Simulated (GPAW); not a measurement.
## Ga in GPAW: the effect of dispersion

Crystal: Ga.

```
Ga
1.0
    -2.99241    2.99241    2.99241
     2.99241   -2.99241    2.99241
     2.99241    2.99241   -2.99241
Ga
6
Direct
  0.37500 0.62500 0.75000
  0.62500 0.75000 0.37500
  0.87500 0.25000 0.12500
  0.75000 0.37500 0.62500
  0.12500 0.87500 0.25000
  0.25000 0.12500 0.87500
```

This isn't the form of Ga at room conditions, which is orthorhombic.

Alike in all runs:

- Program: GPAW 26.7.0
- Task: relaxation of cell and atoms
- Functional: PBEsol
- Potentials or basis: PAW data sets generated in the run's folder for this functional
- Cutoff: 600 eV
- Basis: pw
- k mesh: 6 × 6 × 6
- Occupations: fermi-dirac, width 0.05 eV
- Spin: no spin polarisation

Each run relaxes the cell or the atoms first.

One run gave: relaxed volume 17.86 Å³/atom. Which dispersion did it use?
A. D3(BJ)-ATM
B. D4
C. D3
D. D3(BJ)
E. none

E.

| dispersion | relaxed volume (Å³/atom) |
| --- | --- |
| none | 17.86 |
| D3 | 17.40 |
| D3(BJ) | 17.03 |
| D3(BJ)-ATM | 17.11 |
| D4 | 17.14 |

Caveats: the real-space grid changes only in steps as the cell moves; pairwise dispersion overbinds metals, which lowers pressure and volume (some runs); the relaxation stopped at its first step, so nothing moved (some runs).

Run times: 5 timed runs behind this (inputs of 6 atoms) needed 62 s to 3.5 min of wall time each (median 3.4 min), on one thread of Arm Neoverse V1. For example: PBEsol cell relaxation, 62 s; PBEsol+D3 cell relaxation, 2.6 min; PBEsol+D4 cell relaxation, 3.4 min; PBEsol+D3(BJ) cell relaxation, 3.5 min. Each time covers all that its run computed. The hosts were shared, so the times are rough.
